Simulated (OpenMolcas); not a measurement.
**Ti³⁺ among point charges: CASSCF and CASPT2 levels and susceptibility**

Aim: the splitting of the states of Ti³⁺ in the field of 6 point charges, its lowest levels with spin-orbit coupling and its magnetic susceptibility.

The numbers are computed with OpenMolcas 26.06 (state-averaged CASSCF and CASPT2, spin-orbit coupling by RASSI with atomic mean-field integrals), except any that are marked as measured or tabulated.

## (1) The system

| Quantity | Value |
| --- | --- |
| Species | Ti³⁺ (titanium, Z = 22, 19 electrons) |
| Basis | ANO-RCC-VDZP [5s4p2d1f], 34 functions |
| Scalar Hamiltonian | DKH2, point nucleus |
| Inactive shells | 1s 2s 2p 3s 3p |
| Active space | 1 electron in 5 orbitals (3d) |
| Some configurations of this space | 3d |
| Orbitals | optimised for each spin and parity, averaged over all roots |

The outer shells:

3d
```
3d [↑ ][  ][  ][  ][  ]
```

The ion sits among 6 point charges of -1 e arranged as an octahedron (Oh), 1.81 Å from the ion.

The work runs as a chain of OpenMolcas steps in one folder; each step below is one input file. Labels, J, g values, rates, χT and fits are worked out afterwards by a script from the matrices that RASSI stores. The input lists half of the charges; inversion (Group=XYZ) makes the rest.

## (2) Basis and integrals

File a.inp:

```
&GATEWAY
Coord
1

Ti 0.0 0.0 0.0
Basis=ANO-RCC-VDZP
Group=XYZ
NoMove
AngMom=0.0 0.0 0.0
AMFI
XField
3 Angstrom 0
1.810000 0.000000 0.000000 -1.000000
0.000000 1.810000 0.000000 -1.000000
0.000000 0.000000 1.810000 -1.000000
&SEWARD
```

Started as:

```
OMP_NUM_THREADS=1 MOLCAS_MEM=1689 MOLCAS_PROJECT=a pymolcas a.inp > a.log
```

Output:

```text
Basis set label: TI.ANO-RCC...5S4P2D1F.

      Electronic valence basis set:
      ------------------
      Associated Effective Charge  22.000000 au
      Associated Actual Charge     22.000000 au
      Nuclear Model: Point charge

      Shell  nPrim  nBasis  Cartesian Spherical Contaminant
         s      21       5        X
         p      15       4        X
         d      10       2                 X
         f       6       1                 X
                  Relativistic Douglas-Kroll-Hess integrals:
                    - DKH order of Hamiltonian: 2
                    - DKH order of Properties : 0
                  Atomic mean-field integrals
```

## (3) CASSCF: doublets of even parity, 5 roots

File a.inp:

```
&RASSCF
FileOrb=start.orb
Symmetry=1
Spin=2
nActEl=1 0 0
Inactive=3 6
Ras2=5 0
CIRoot=5 5 1
SDav=5
CIMx=300
Iter=120 100
PrWF=0.3
OrbListing=Nothing
MaxOrb=0
>>> COPY $Project.JobIph JOB001
```

start.orb holds the contracted functions of the basis, ordered by shell, or the orbitals of the step before.

Output:

```text
Wave function specifications:
      -----------------------------

      Number of closed shell electrons          18
      Number of electrons in active shells       1
      Max number of holes in RAS1 space          0
      Max nr of electrons in RAS3 space          0
      Number of inactive orbitals                9
      Number of active orbitals                  5
      Number of secondary orbitals              20
      Spin quantum number                      0.5
      State symmetry                             1
Orbital specifications:
      -----------------------

      Symmetry species                           1   2
                                                ag  au
      Frozen orbitals                            0   0
      Inactive orbitals                          3   6
      Active orbitals                            5   0
      RAS1 orbitals                              0   0
      RAS2 orbitals                              5   0
      RAS3 orbitals                              0   0
      Secondary orbitals                         7  13
      Deleted orbitals                           0   0
      Number of basis functions                 15  19
      Number of CSFs                             5
      Number of root(s) required                 5
      Iter CI   SX   CI       RASSCF       Energy    max ROT     max BLB   max BLB  Level Ln srch  Step   QN
          iter iter root      energy       change     param      element    value   shift minimum  type update
 Nr of preliminary CI iterations:   1
        1   1    5    0  -856.27105726    0.00E+00  -1.94E-01*   4  10 2 -2.35E-01*  0.41   0.00    SX    NO
        2   1    5    0  -856.34332374   -7.23E-02* -3.02E-02    6  12 2  4.59E-02*  0.51   0.00    SX    NO
        3   1    5    0  -856.34523729   -1.91E-03* -1.07E-02    6  12 2  7.65E-03*  0.51   0.00    SX    NO
        4   1    4    0  -856.34539903   -1.62E-04*  3.00E-03    6  12 2  2.71E-03*  0.52   0.00    SX    NO
        5   1    4    0  -856.34541473   -1.57E-05*  1.37E-03    5  11 2  8.01E-04*  0.52   1.46    LS   YES
        6   1    4    0  -856.34541646   -1.73E-06* -1.35E-04    5   8 2 -1.38E-04*  0.52   1.01    QN   YES
        7   1    3    0  -856.34541649   -3.50E-08* -4.48E-05    6   9 2 -4.67E-05   0.52   1.39    QN   YES
        8   1    3    0  -856.34541650   -3.14E-09  -1.41E-06    3  10 1 -1.44E-06   0.52   1.00    QN   YES
      Convergence after  8 iterations
        9   1    3    0  -856.34541650   -4.32E-12  -1.41E-06    5   8 2 -3.42E-07   0.52   1.00    QN   YES
      Natural orbitals and occupation numbers for root  1
      sym 1:   1.000000   0.000000   0.000000   0.000000   0.000000
      Natural orbitals and occupation numbers for root  2
      sym 1:   0.000000   1.000000   0.000000   0.000000   0.000000
      Natural orbitals and occupation numbers for root  3
      sym 1:   0.000000   0.000000   0.000000   1.000000  -0.000000
::    RASSCF root number  1 Total energy:   -856.35633712
::    RASSCF root number  2 Total energy:   -856.35633712
::    RASSCF root number  3 Total energy:   -856.35633712
::    RASSCF root number  4 Total energy:   -856.32903556
::    RASSCF root number  5 Total energy:   -856.32903556
```

## (4) State interaction with spin-orbit coupling

File a.inp:

```
&RASSI
NrOfJobIphs=1 5
1 2 3 4 5
IphNames
JOB001
EJob
SpinOrbit
DIPRint=1.0
SOCoupling=1000.0
Subsets=2
Property=9
'ANGMOM' 1 'ANGMOM' 2 'ANGMOM' 3 'MLTPL  1' 1 'MLTPL  1' 2 'MLTPL  1' 3
'AMFI' 1 'AMFI' 2 'AMFI' 3
SOProperty=3
'ANGMOM' 1 'ANGMOM' 2 'ANGMOM' 3
```

Output:

```text
SPIN-FREE ENERGIES:
  (Shifted by EMIN (a.u.) =       -856.3563371212)

 SF State       Relative EMIN(au)   Rel lowest level(eV)    D:o, cm**(-1)      L_eff

     1             0.0000000000        0.0000000000              0.0000         2.0
     2             0.0000000000        0.0000000000              0.0000         2.0
     3             0.0000000000        0.0000000000              0.0000         2.0
     4             0.0273015620        0.7429133501           5992.0003         2.0
     5             0.0273015620        0.7429133501           5992.0003         2.0
     Dipole printing threshold changed to   1.00000000E+00
Eigenvalues of complex Hamiltonian:
   -----------------------------------
  (Shifted by EMIN (a.u.) =       -856.3563371212)

 SO State       Relative EMIN(au)   Rel lowest level(eV)    D:o, cm**(-1)     J-value

     1            -0.0003567228        0.0000000000              0.0000         1.7
     2            -0.0003567228        0.0000000000              0.0000         1.6
     3            -0.0003567228        0.0000000000              0.0000         1.4
     4            -0.0003567228        0.0000000000              0.0000         1.3
     5             0.0006623870        0.0277313909            223.6688         2.0
     6             0.0006623870        0.0277313909            223.6688         2.0
     7             0.0273270914        0.7533149622           6075.8949         2.1
     8             0.0273270914        0.7533149622           6075.8949         2.1
     9             0.0273270914        0.7533149622           6075.8949         1.2
    10             0.0273270914        0.7533149622           6075.8949         1.2
Weights of the five most important spin-orbit-free states for each spin-orbit state.

 SO State  Total energy (au)           Spin-free states, spin, and weights
 -------------------------------------------------------------------------------------------------------
    1        -0.000357       3 0.5  0.6661    2 0.5  0.1666    1 0.5  0.1664    5 0.5  0.0007    4 0.5  0.0002
    2        -0.000357       2 0.5  0.5239    1 0.5  0.2530    3 0.5  0.2221    5 0.5  0.0006    4 0.5  0.0003
    3        -0.000357       3 0.5  0.4440    1 0.5  0.4127    2 0.5  0.1424    4 0.5  0.0006    5 0.5  0.0003
    4        -0.000357       1 0.5  0.4999    2 0.5  0.4992    4 0.5  0.0007    5 0.5  0.0002    3 0.5  0.0000
    5         0.000662       1 0.5  0.3333    3 0.5  0.3333    2 0.5  0.3333    5 0.5  0.0000    4 0.5  0.0000
    6         0.000662       1 0.5  0.3333    2 0.5  0.3333    3 0.5  0.3333    4 0.5  0.0000    5 0.5  0.0000
    7         0.027327       5 0.5  0.9991    3 0.5  0.0005    2 0.5  0.0005    1 0.5  0.0000    4 0.5  0.0000
    8         0.027327       5 0.5  0.9991    3 0.5  0.0005    2 0.5  0.0005    1 0.5  0.0000    4 0.5  0.0000
    9         0.027327       4 0.5  0.9991    1 0.5  0.0006    2 0.5  0.0002    3 0.5  0.0002    5 0.5  0.0000
   10         0.027327       4 0.5  0.9991    1 0.5  0.0006    2 0.5  0.0002    3 0.5  0.0002    5 0.5  0.0000
 -------------------------------------------------------------------------------------------------------
```

These steps took 1.5 s in all on 1 thread of Arm Neoverse V1, shared host.

Spin-free states, with their symmetry labels:

```
state  degeneracy  E (cm-1)  free-ion L (%)
  2T2           3         0         D (100)
   2E           2      5992         D (100)
```

With spin-orbit coupling:

```json
{"E (cm-1)": "0.0", "Degeneracy": "4", "Label": "Γ8", "2S+1": "2", "g": ""}
{"E (cm-1)": "223.7", "Degeneracy": "2", "Label": "Γ7", "2S+1": "2", "g": "2.00 2.00 2.00"}
{"E (cm-1)": "6076", "Degeneracy": "4", "Label": "Γ8", "2S+1": "2", "g": ""}
```

Principal g values are given for doublets only; a zero marks a field direction without first-order Zeeman splitting.

Powder χT (cm³ K/mol): 0.01 at 2 K, 0.01 at 5 K, 0.03 at 10 K, 0.05 at 20 K, 0.12 at 50 K, 0.23 at 100 K, 0.32 at 150 K, 0.38 at 200 K, 0.43 at 250 K, 0.46 at 300 K.

A ligand-field fit to the states below 45000 cm-1 gives 10Dq = 5992 cm-1, the gap between the two states.

## (5) CASPT2: IPEA 0.25, imaginary shift 0.1 (closed shells correlated: 3s 3p)

File a.inp:

```
>>> COPY JOB001 $Project.JobIph
&CASPT2
Multistate=5 1 2 3 4 5
NoMult
Frozen=2 3
IPEA=0.25
Imaginary=0.1
MaxIter=60
WThr=0.0 0.3 0.05
PrWF=0.5
NoMix
```

Started as:

```
OMP_NUM_THREADS=1 MOLCAS_MEM=1689 MOLCAS_PROJECT=a pymolcas a.inp > a.log
```

Output:

```text
Orbital specifications:
      -----------------------

      Symmetry species                           1   2
                                                ag  au
      Frozen orbitals                            2   3
      Inactive orbitals                          1   3
      Active orbitals                            5   0
      Secondary orbitals                         7  13
      Deleted orbitals                           0   0
      Number of basis functions                 15  19
Type of calculation                        SS-CASPT2
      Fock operator                              state-specific
      IPEA shift                                 0.25
      Real shift                                 0.00
      Imaginary shift                            0.10
      The input orbitals will be transformed to quasi-canonical
Reference energy:        -856.3563371212
      E2 (Non-variational):      -0.2090717903
      Shift correction:          -0.0000864400
      E2 (Variational):          -0.2091582303
      Total energy:            -856.5654953515
      Residual norm:              0.0000009308
      Reference weight:           0.96066
      Contributions to the CASPT2 correlation energy
      Active & Virtual Only:          0.0000000000
      One Inactive Excited:          -0.0399778437
      Two Inactive Excited:          -0.1690939466
Reference energy:        -856.3563371212
      E2 (Non-variational):      -0.2090711665
      Shift correction:          -0.0000864389
      E2 (Variational):          -0.2091576054
      Total energy:            -856.5654947266
      Residual norm:              0.0000009209
      Reference weight:           0.96066
      Contributions to the CASPT2 correlation energy
      Active & Virtual Only:          0.0000000000
      One Inactive Excited:          -0.0399775376
      Two Inactive Excited:          -0.1690936289
::    CASPT2 Root  1     Total energy:   -856.56549535
::    CASPT2 Root  2     Total energy:   -856.56549473
::    CASPT2 Root  3     Total energy:   -856.56549470
::    CASPT2 Root  4     Total energy:   -856.53735584
::    CASPT2 Root  5     Total energy:   -856.53743602
```

This run: 0.52 s of run time, 1 thread of Arm Neoverse V1, shared host.

SS-CASPT2: lowest energy less the reference's lowest, -0.2092 hartree; reference weights 0.961.

States without spin-orbit coupling:

```
state  degeneracy  E (cm-1)  free-ion L (%)
  2T2           3         0         D (100)
   2E           2      6167         D (100)
```

With spin-orbit coupling:

```json
{"E (cm-1)": "0", "Degeneracy": "4", "Label": "Γ8", "2S+1": "2", "g": ""}
{"E (cm-1)": "220", "Degeneracy": "2", "Label": "Γ7", "2S+1": "2", "g": "2.00 2.00 2.00"}
{"E (cm-1)": "6250", "Degeneracy": "4", "Label": "Γ8", "2S+1": "2", "g": ""}
```

Powder χT (cm³ K/mol): 0.01 at 2 K, 0.01 at 5 K, 0.02 at 10 K, 0.05 at 20 K, 0.12 at 50 K, 0.23 at 100 K, 0.32 at 150 K, 0.38 at 200 K, 0.43 at 250 K, 0.46 at 300 K.

A ligand-field fit to the states below 45000 cm-1 gives 10Dq = 6167 cm-1, the gap between the two states.

## (6) The methods side by side

A. CASSCF
B. SS-CASPT2, IPEA 0.25, imaginary shift 0.1 (closed shells correlated: 3s 3p)

```
method  ground state  first state of that spin (cm-1)  first gap with spin-orbit (cm-1)  χT at 300 K
     A           2T2                          2E 5992                             223.7         0.46
     B           2T2                          2E 6167                             223.5         0.46
```

## (7) Summary of results

```
                                            quantity                                                                        value
                                              method  SS-CASPT2, IPEA 0.25, imaginary shift 0.1 (closed shells correlated: 3s 3p)
                              spin-free ground state                                              2T2, 3-fold in its orbital part
first state of the same spin within the active space                                                              2E at 6170 cm⁻¹
                                        lowest level                                                                    4-fold Γ8
                                          next level                                                                   223.5 cm⁻¹
                                         χT at 300 K                                                               0.46 cm³ K/mol
                           effective moment at 300 K                                                                      1.93 μB
```

Cost by method:

```
                                              method  time of its own steps  time with the reference
                                           A. CASSCF                  1.5 s                    1.5 s
B. SS-CASPT2, IPEA 0.25, imaginary shift 0.1, +3s 3p                 0.52 s                      2 s
```

Times are of one thread on a shared host.

**Reading.** The spin-free ground state (2T2) comes to 100 % from free-ion D terms and keeps the highest spin of the shell. χT at 300 K is 0.46, against 0.38 cm³ K/mol for the spin alone, so orbital moment adds to it. A ligand-field fit to the states below 45000 cm-1 gives 10Dq = 6167 cm-1, the gap between the two states. CASPT2 does not keep the components of a term degenerate, and the means are used. The field of point charges can differ much from that of real complexes. This is an electrostatic model: the charges have no orbitals.
